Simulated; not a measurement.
# GaP (R-3m): scan of the energy under strain in Python

What does a strain cost in GaP (R-3m)? Aim: a scan of the energy under strain, for GaP (R-3m), run from a script.

Computed with the Python package of the program. Level of theory: DFT r2SCAN, plane waves, PAW.

## Step 1: The system

Symmetry: R-3m, No. 166, trigonal system. The conventional cell has a = 3.886 Å, b = 3.886 Å, c = 19.292 Å, α = 90.00°, β = 90.00°, γ = 120.00°. Ga (site symmetry 3m) is surrounded by 3 P at 2.40 Å and 1 Ga at 2.49 Å. P (site symmetry 3m) has 1 P at 2.21 Å and 3 Ga at 2.40 Å as nearest neighbours.

No structure file is read: the coordinates are typed or built in the script.

## Step 2: The code

Contents of gap_strain.py:

```python
"""A tetragonal strain scan of GaP."""

import dft as az
import numpy as np

vectors0 = np.array([
    [1.943015, 1.1218, 6.43081],
    [-1.943015, 1.1218, 6.43081],
    [0.0, -2.243601, 6.43081],
])
sites = [
    ("Ga", (0.435372, 0.435372, 0.435372)),
    ("Ga", (0.564628, 0.564628, 0.564628)),
    ("P", (0.057389, 0.057389, 0.057389)),
    ("P", (0.942611, 0.942611, 0.942611)),
]


def on_lattice(cell):
    crystal = az.Crystal(lattice=az.Lattice.of(cell))
    for symbol, position in sites:
        crystal = crystal.atom(symbol, position)
    return crystal


def main() -> None:
    # clamped ions: the fractional positions stay as typed
    values = np.linspace(-0.02, 0.02, 5)
    energies = []
    for d in values:
        strain = np.diag([d, d, (1 + d) ** -2 - 1])
        cell = vectors0 @ (np.eye(3) + strain)
        base = (
            on_lattice(cell).calculation()
            .basis(500)
            .functional("r2scan")
            .occupations("fermi_dirac", width=0.05)
            .kpoints(6, 6, 6)
            .stress()
        )
        rep = base.run(threads=1).report
        energies.append(rep["free_energy_ev"] / len(sites))
        s = rep["stress_gpa"]
        print(f"d = {d:+.4f}  stress xx yy zz xy (GPa, compression positive): {s[0][0]:8.3f} {s[1][1]:8.3f} {s[2][2]:8.3f} {s[0][1]:8.3f}")
    energies = np.array(energies)

    for value, e in zip(values, energies):
        print(f"strain {value:7.3f}   E - Emin = {1000 * (e - energies.min()):9.3f} meV/atom")
    curvature = 2 * np.polyfit(values, energies, 3)[1]
    volume = abs(np.linalg.det(vectors0)) / len(sites)
    print(f"d2E/dd2 over the volume: {curvature / volume * 160.21766:.1f} GPa")


if __name__ == "__main__":
    main()
```

## Step 3: The calls as engine input

The engine receives this input (first run):

```yaml
crystal:
  lattice:
    - [1.9041546999999999, 1.0993639999999998, 6.6959704289879225]
    - [-1.9041546999999999, 1.0993639999999998, 6.6959704289879225]
    - [0.0, -2.19872898, 6.6959704289879225]
  atoms:
    - { symbol: Ga, position: [0.435372, 0.435372, 0.435372] }
    - { symbol: Ga, position: [0.564628, 0.564628, 0.564628] }
    - { symbol: P, position: [0.057389, 0.057389, 0.057389] }
    - { symbol: P, position: [0.942611, 0.942611, 0.942611] }
basis:
  ecutwfc: 500.0
kpoints:
  mp_grid:
    grid: [6, 6, 6]
hamiltonian:
  xc: r2scan
scf:
  occupations:
    method: fermi_dirac
    width: 0.05
output:
  stress: true
```

## Step 4: The run

Launch:

```
$ python gap_strain.py
```

Standard output:

```text
DeckWarning: crystal.lattice misses the space group found at crystal.symmetry.tolerance 1.0e-5 in a digit that the deck types, which is why this is a warning: making the lattice exact moves one of its numbers by a whole unit of that number's last typed decimal, or more. The operation that it misses by the most changes [...]
d = -0.0200  stress xx yy zz xy (GPa, compression positive):    1.206    1.206   -9.557    0.000
d = -0.0100  stress xx yy zz xy (GPa, compression positive):   -0.637   -0.637   -6.143    0.000
d = +0.0000  stress xx yy zz xy (GPa, compression positive):   -2.370   -2.370   -2.257    0.000
d = +0.0100  stress xx yy zz xy (GPa, compression positive):   -3.984   -3.984    2.113    0.000
d = +0.0200  stress xx yy zz xy (GPa, compression positive):   -5.474   -5.474    6.979    0.000
strain  -0.020   E - Emin =    28.975 meV/atom
strain  -0.010   E - Emin =     7.207 meV/atom
strain   0.000   E - Emin =     0.000 meV/atom
strain   0.010   E - Emin =     8.019 meV/atom
strain   0.020   E - Emin =    31.907 meV/atom
d2E/dd2 over the volume: 1159.8 GPa
```

(Warnings from the package without file and line, shortened, repeats left out.)

Run time: 52 s. Hardware: 1 thread of Arm Neoverse V1, shared host; peak memory 0.65 GiB.

## Step 5: What changed from run to run

The engine's inputs for some of the other runs:

Run 2, against run 1:

```diff
@@ -3,3 +3,3 @@
-    - [1.9041546999999999, 1.0993639999999998, 6.6959704289879225]
-    - [-1.9041546999999999, 1.0993639999999998, 6.6959704289879225]
-    - [0.0, -2.19872898, 6.6959704289879225]
+    - [1.92358485, 1.110582, 6.5613814916845214]
+    - [-1.92358485, 1.110582, 6.5613814916845214]
+    - [0.0, -2.22116499, 6.5613814916845214]
```

Run 3, against run 1:

```diff
@@ -3,3 +3,3 @@
-    - [1.9041546999999999, 1.0993639999999998, 6.6959704289879225]
-    - [-1.9041546999999999, 1.0993639999999998, 6.6959704289879225]
-    - [0.0, -2.19872898, 6.6959704289879225]
+    - [1.943015, 1.1218, 6.43081]
+    - [-1.943015, 1.1218, 6.43081]
+    - [0.0, -2.243601, 6.43081]
```

Run 4, against run 1:

```diff
@@ -3,3 +3,3 @@
-    - [1.9041546999999999, 1.0993639999999998, 6.6959704289879225]
-    - [-1.9041546999999999, 1.0993639999999998, 6.6959704289879225]
-    - [0.0, -2.19872898, 6.6959704289879225]
+    - [1.96244515, 1.1330179999999999, 6.304097637486521]
+    - [-1.96244515, 1.1330179999999999, 6.304097637486521]
+    - [0.0, -2.26603701, 6.304097637486521]
```

## Step 6: The runs side by side

The 5 runs, in the order started:

| run | strain | energy from run 3 (meV/atom) | pressure (GPa) | SCF cycles | CPU time (s) |
| --- | --- | --- | --- | --- | --- |
| 1 | -0.020 | 28.98 | -2.38 | 7 | 9.9 |
| 2 | -0.010 | 7.21 | -2.47 | 7 | 9.3 |
| 3 | 0.000 | 0.00 | -2.33 | 7 | 10 |
| 4 | 0.010 | 8.02 | -1.95 | 7 | 10 |
| 5 | 0.020 | 31.91 | -1.32 | 7 | 10 |

## Step 7: Outcome

| quantity | value |
| --- | --- |
| curvature under the strain | 1159.8 GPa |
| runs compared | 5 |
| range of energy | 31.91 meV/atom |
| lowest point, strain | 0.000 |

In words: Against the unstrained cell the energy per atom changes by +28.98 meV at one end of the scan and +31.91 meV at the other, and its second derivative over the volume is 1159.8 GPa. Reading the output:
- The curvature belongs to this strain pattern and to the cell's stress; it equals a single elastic constant only for simple patterns.
- This cell is a computed structure, which may not be the phase found in nature.
- The ions keep their fractional positions (clamped ions).
